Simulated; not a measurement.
# BeF+ (triplet): one geometry, many settings at distance F1–Be2 = 3.530 Å

What do other methods and options give for BeF+ (triplet) at this geometry, and how long do they take?

Method: the settings change from run to run; program: unnamed code, Gaussian basis.

21 further runs of the same task are left out: 12 for a known fault of the program, 8 that didn't finish, 1 set aside as unsound or not needed.

### Step 1. What is computed

The geometry derives from a PBE0/def2-TZVP stationary point (not a proven minimum). One bond is set to the value named and the two fragments are kept rigid.

2 atoms, charge 1, spin multiplicity 3.

Atoms are counted from 1 here; the program's logs count them from 0.

No contacts short enough for the rule that draws bonds.

Coordinates:

```xyz
2

F     0.00000    0.00000    0.00000
Be    0.00000    0.00000    3.53000
```

### Step 2. MP2 on ROHF/x2c-TZVPPall

Contents of in.yaml:

```yaml
crystal:
  periodic: [false, false, false]
  atoms:
    - {symbol: F, position_ang: [0.000000, 0.000000, 0.000000]}
    - {symbol: Be, position_ang: [0.000000, 0.000000, 3.530000]}
basis:
  gaussian: {orbitals: x2c-TZVPPall, point_charges: [{charge: -0.50, position_ang: [3.093, -0.527, -0.616]}]}
total_charge: 1
magnetization: {spin_polarized: false, initial_magnetization: 2}
correlation: {method: mp2, electrons: all}
output: {forces: true}
```

Run with:

```console
$ dft run in.yaml --threads 1 --pin off --events-out ev --progress --plain --max-ram 2393MiB
```

Output:

```text
Functional definition: HF
  name "HF"
  cite "Fock, Z. Phys. 61, 126 (1930) doi:10.1007/BF01340294"
  parent pbe
  exchange = exact_x
  correlation = 0
362 factors; integrals over basis functions are off by at most 1.4e-3 eV
mean field evaluation 1: about -3095.0693 eV, gradient 3.9e1 eV
mean field evaluation 2: about -3095.0738 eV, gradient 3.9e1 eV
mean field evaluation 4: about -3097.4182 eV, gradient 1.3e0 eV
mean field evaluation 8: about -3097.4328 eV, gradient 2.6e-1 eV
mean field evaluation 16: about -3097.4368 eV, gradient 3.6e-6 eV
mean field evaluation 32: about -3097.4341 eV, gradient 2.9e-1 eV
mean field evaluation 64: about -3097.4151 eV, gradient 5.3e-1 eV
mean field evaluation 96: about -3097.4348 eV, gradient 5.5e-1 eV
mean field -3097.43679206 eV, -113.8287025903 hartree, gradient 3.6e-6 eV, S^2 2.000000; 9 other end points of the search recorded, 0 dependent functions left out
mean field evaluation 128: about -3097.4900 eV, gradient 9.3e-1 eV
mean field evaluation 160: about -3097.5633 eV, gradient 2.9e-1 eV
reference -3097.43679206 eV, -113.8287025903 hartree; 7, 5 occupied and 43, 45 virtual orbitals, 362 factors
second order -6.71016124 eV of doubles, -0.09647266 eV of singles
the calculation of the forces begins
Total energy: -3104.24342596 eV, -114.0788417723 hartree
Relativity: scalar
Atom 0 at     0.000000     0.000000     0.000000 Å, force     0.050603    -0.008622     0.064030 eV/Å
Atom 1 at     0.000000     0.000000     3.530000 Å, force     0.161046    -0.027440    -0.289982 eV/Å
Dipole moment:     0.051803    -0.008827     2.333800 e Å
```

Run time: 4.4 s. Hardware: 1 thread of Intel Xeon at 2.50GHz, shared host.

### Step 3. HF/aug-cc-pVDZ

Contents of in.yaml:

```yaml
crystal:
  periodic: [false, false, false]
  atoms:
    - {symbol: F, position_ang: [0.000000, 0.000000, 0.000000]}
    - {symbol: Be, position_ang: [0.000000, 0.000000, 3.530000]}
basis:
  gaussian: {orbitals: aug-cc-pVDZ}
total_charge: 1
magnetization: {spin_polarized: true, initial_magnetization: 2}
hamiltonian: {xc: hf}
output: {forces: true, orbitals: {seedname: orbitals}}
```

The command is unchanged.

Output, cut to the lines that bear on the results:

```text
Functional definition: HF
  name "HF"
  cite "Fock, Z. Phys. 61, 126 (1930) doi:10.1007/BF01340294"
  parent pbe
[...]
390 factors; their error is unknown
[...]
mean field -3092.81080826 eV, -113.6587008212 hartree, gradient 1.5e-6 eV, S^2 2.003699; 3 other end points of the search recorded, 0 dependent functions left out
[...]
reference -3092.81080826 eV, -113.6587008212 hartree; 7, 5 occupied and 39, 41 virtual orbitals, 390 factors
Total energy: -3092.81080826 eV, -113.6587008212 hartree
Atom 0 at     0.000000     0.000000     0.000000 Å, force     0.000000     0.000000     0.048521 eV/Å
Atom 1 at     0.000000     0.000000     3.530000 Å, force    -0.000000    -0.000000    -0.048521 eV/Å
Dipole moment:    -0.000000     0.000000     2.386838 e Å
```

It took 0.98 s on 1 thread of Intel Xeon at 2.50GHz, shared host.

From the report: ⟨S²⟩ of the determinant 2.004 (pure triplet: 2.00).

### Step 4. CCSD on UHF/def2-SVPD

Contents of in.yaml:

```yaml
crystal:
  periodic: [false, false, false]
  atoms:
    - {symbol: F, position_ang: [0.000000, 0.000000, 0.000000]}
    - {symbol: Be, position_ang: [0.000000, 0.000000, 3.530000]}
basis:
  gaussian: {orbitals: def2-SVPD}
total_charge: 1
magnetization: {spin_polarized: true, initial_magnetization: 2}
correlation: {method: ccsd, electrons: all}
```

Launched as before.

Output, cut to the lines that bear on the results:

```text
Functional definition: HF
  name "HF"
  cite "Fock, Z. Phys. 61, 126 (1930) doi:10.1007/BF01340294"
  parent pbe
[...]
375 factors; integrals over basis functions are off by at most 3.4e-4 eV
[...]
mean field -3089.92096823 eV, -113.5525011588 hartree, gradient 5.8e-6 eV, S^2 2.003689; 9 other end points of the search recorded, 0 dependent functions left out
determinant -3089.92096823 eV, -113.5525011588 hartree, with singles and doubles -3094.27707848 eV, -113.7125852577 hartree
determinant -3089.81883086 eV, -113.5487476798 hartree, with singles and doubles -3094.17016030 eV, -113.7086560873 hartree
determinant -3089.92096823 eV, -113.5525011588 hartree, with singles and doubles -3094.30150048 eV, -113.7134827497 hartree
determinant -3089.81883086 eV, -113.5487476798 hartree, with singles and doubles -3094.19361431 eV, -113.7095180060 hartree
reference -3089.92096823 eV, -113.5525011588 hartree; 7, 5 occupied and 28, 30 virtual orbitals, 375 factors
second order -4.05809194 eV of doubles, -0.00000000 eV of singles
cycle   1  -4.38053271 eV  change   -4.6e-7 eV  update   2.1e-6
Total energy: -3094.30150094 eV, -113.7134827667 hartree
```

Run time: 4.4 s. Hardware: 1 thread of Intel Xeon at 2.50GHz, shared host.

From the report: ⟨S²⟩ of the determinant 2.004 (pure triplet: 2.00); correlation -4.3805 eV; T1 0.008; largest double amplitude 0.04.

### Step 5. CCSD on UHF/6-31G*

in.yaml, as its differences from that of step 4:

```diff
@@ -6,3 +6,3 @@
 basis:
-  gaussian: {orbitals: def2-SVPD}
+  gaussian: {orbitals: "6-31G*"}
 total_charge: 1
@@ -10 +10,3 @@
 correlation: {method: ccsd, electrons: all}
+accuracy: high
+output: {forces: true}
```

Launched as before.

Output, cut to the lines that bear on the results:

```text
Functional definition: HF
  name "HF"
  cite "Fock, Z. Phys. 61, 126 (1930) doi:10.1007/BF01340294"
  parent pbe
[...]
448 factors; integrals over basis functions are off by at most 2.2e-9 eV
[...]
mean field -3092.39522963 eV, -113.6434285880 hartree, gradient 1.6e-8 eV, S^2 2.002822; 9 other end points of the search recorded, 0 dependent functions left out
determinant -3092.39522963 eV, -113.6434285880 hartree, with singles and doubles -3096.14862683 eV, -113.7813633912 hartree
determinant -3092.27744547 eV, -113.6391001001 hartree, with singles and doubles -3096.02159443 eV, -113.7766950366 hartree
determinant -3092.39522963 eV, -113.6434285880 hartree, with singles and doubles -3096.16218982 eV, -113.7818618219 hartree
determinant -3092.27744547 eV, -113.6391001001 hartree, with singles and doubles -3096.03394761 eV, -113.7771490073 hartree
reference -3092.39522963 eV, -113.6434285880 hartree; 7, 5 occupied and 23, 25 virtual orbitals, 448 factors
second order -3.48033799 eV of doubles, -0.00000000 eV of singles
cycle   1  -3.76696088 eV  change   -6.8e-7 eV  update   4.2e-6
[...]
cycle  15  -3.76696060 eV  change   2.6e-10 eV  update  4.8e-10
[...]
Total energy: -3096.16219023 eV, -113.7818618369 hartree
Atom 0 at     0.000000     0.000000     0.000000 Å, force     0.000000     0.000000     0.119716 eV/Å
Atom 1 at     0.000000     0.000000     3.530000 Å, force    -0.000000    -0.000000    -0.119716 eV/Å
Dipole moment:    -0.000000    -0.000000     2.382450 e Å
```

It took 6 s on 1 thread of Intel Xeon at 2.50GHz, shared host.

From the report: ⟨S²⟩ of the determinant 2.003 (pure triplet: 2.00); correlation -3.7670 eV; T1 0.005; largest double amplitude 0.05.

### Step 6. CCSD(T) on UHF/cc-pVTZ

Contents of in.yaml:

```yaml
crystal:
  periodic: [false, false, false]
  atoms:
    - {symbol: F, position_ang: [0.000000, 0.000000, 0.000000]}
    - {symbol: Be, position_ang: [0.000000, 0.000000, 3.530000]}
basis:
  gaussian: {orbitals: cc-pVTZ}
total_charge: 1
magnetization: {spin_polarized: true, initial_magnetization: 2}
correlation: {method: ccsd_t, electrons: valence}
```

Launched as before.

Output, cut to the lines that bear on the results:

```text
Functional definition: HF
  name "HF"
  cite "Fock, Z. Phys. 61, 126 (1930) doi:10.1007/BF01340294"
  parent pbe
[...]
360 factors; integrals over basis functions are off by at most 1.4e-3 eV
[...]
mean field -3093.52683363 eV, -113.6850142680 hartree, gradient 4.5e-6 eV, S^2 2.003607; 8 other end points of the search recorded, 0 dependent functions left out
determinant -3093.52683363 eV, -113.6850142680 hartree, with singles and doubles -3099.39514644 eV, -113.9006707862 hartree
determinant -3093.42006397 eV, -113.6810905555 hartree, with singles and doubles -3099.28301298 eV, -113.8965499577 hartree
determinant -3093.52683363 eV, -113.6850142680 hartree, with singles and doubles -3099.43747565 eV, -113.9022263559 hartree
determinant -3093.42006397 eV, -113.6810905555 hartree, with singles and doubles -3099.32499118 eV, -113.8980926278 hartree
1 core orbitals not correlated: weight in the atoms' cores, before any rotation towards them, 1.000 or more for the frozen orbitals, at most 0.000 for the correlated occupied ones
reference -3093.52683363 eV, -113.6850142680 hartree; 6, 4 occupied and 53, 55 virtual orbitals, 360 factors
second order -5.58963644 eV of doubles, -0.00000000 eV of singles
cycle   1  -5.91064337 eV  change   -1.4e-6 eV  update   2.6e-6
perturbative correction -0.10050134 eV, -0.0036933562 hartree
Total energy: -3099.53797834 eV, -113.9059197618 hartree
```

Wall time 19 s (1 thread of Intel Xeon at 2.50GHz, shared host).

From the report: ⟨S²⟩ of the determinant 2.004 (pure triplet: 2.00); correlation -6.0111 eV; T1 0.005; largest double amplitude 0.04.

### Step 7. The runs in one table

| level | correlated | functions | energy (eV) | time |
| --- | --- | --- | --- | --- |
| MP2 on ROHF/x2c-TZVPPall (beside a point charge) | all | 50 | -3104.2434 | 4.4 s |
| HF/aug-cc-pVDZ |  | 46 | -3092.8108 | 0.98 s |
| CCSD on UHF/def2-SVPD | all | 35 | -3094.3015 | 4.4 s |
| CCSD on UHF/6-31G* | all | 30 | -3096.1622 | 6 s |
| CCSD(T) on UHF/cc-pVTZ | valence | 60 | -3099.5380 | 19 s |

### Step 8. Summary of results

| quantity | value |
| --- | --- |
| runs | 5 |
| quickest | HF/aug-cc-pVDZ, 0.98 s |
| slowest | CCSD(T) on UHF/cc-pVTZ, 19 s |

Total energies in different bases, with other cores or another treatment of relativity can't be set against each other. CCSD(T) on UHF/cc-pVTZ took 19 times as long as HF/aug-cc-pVDZ; the jobs differ in more than the method.
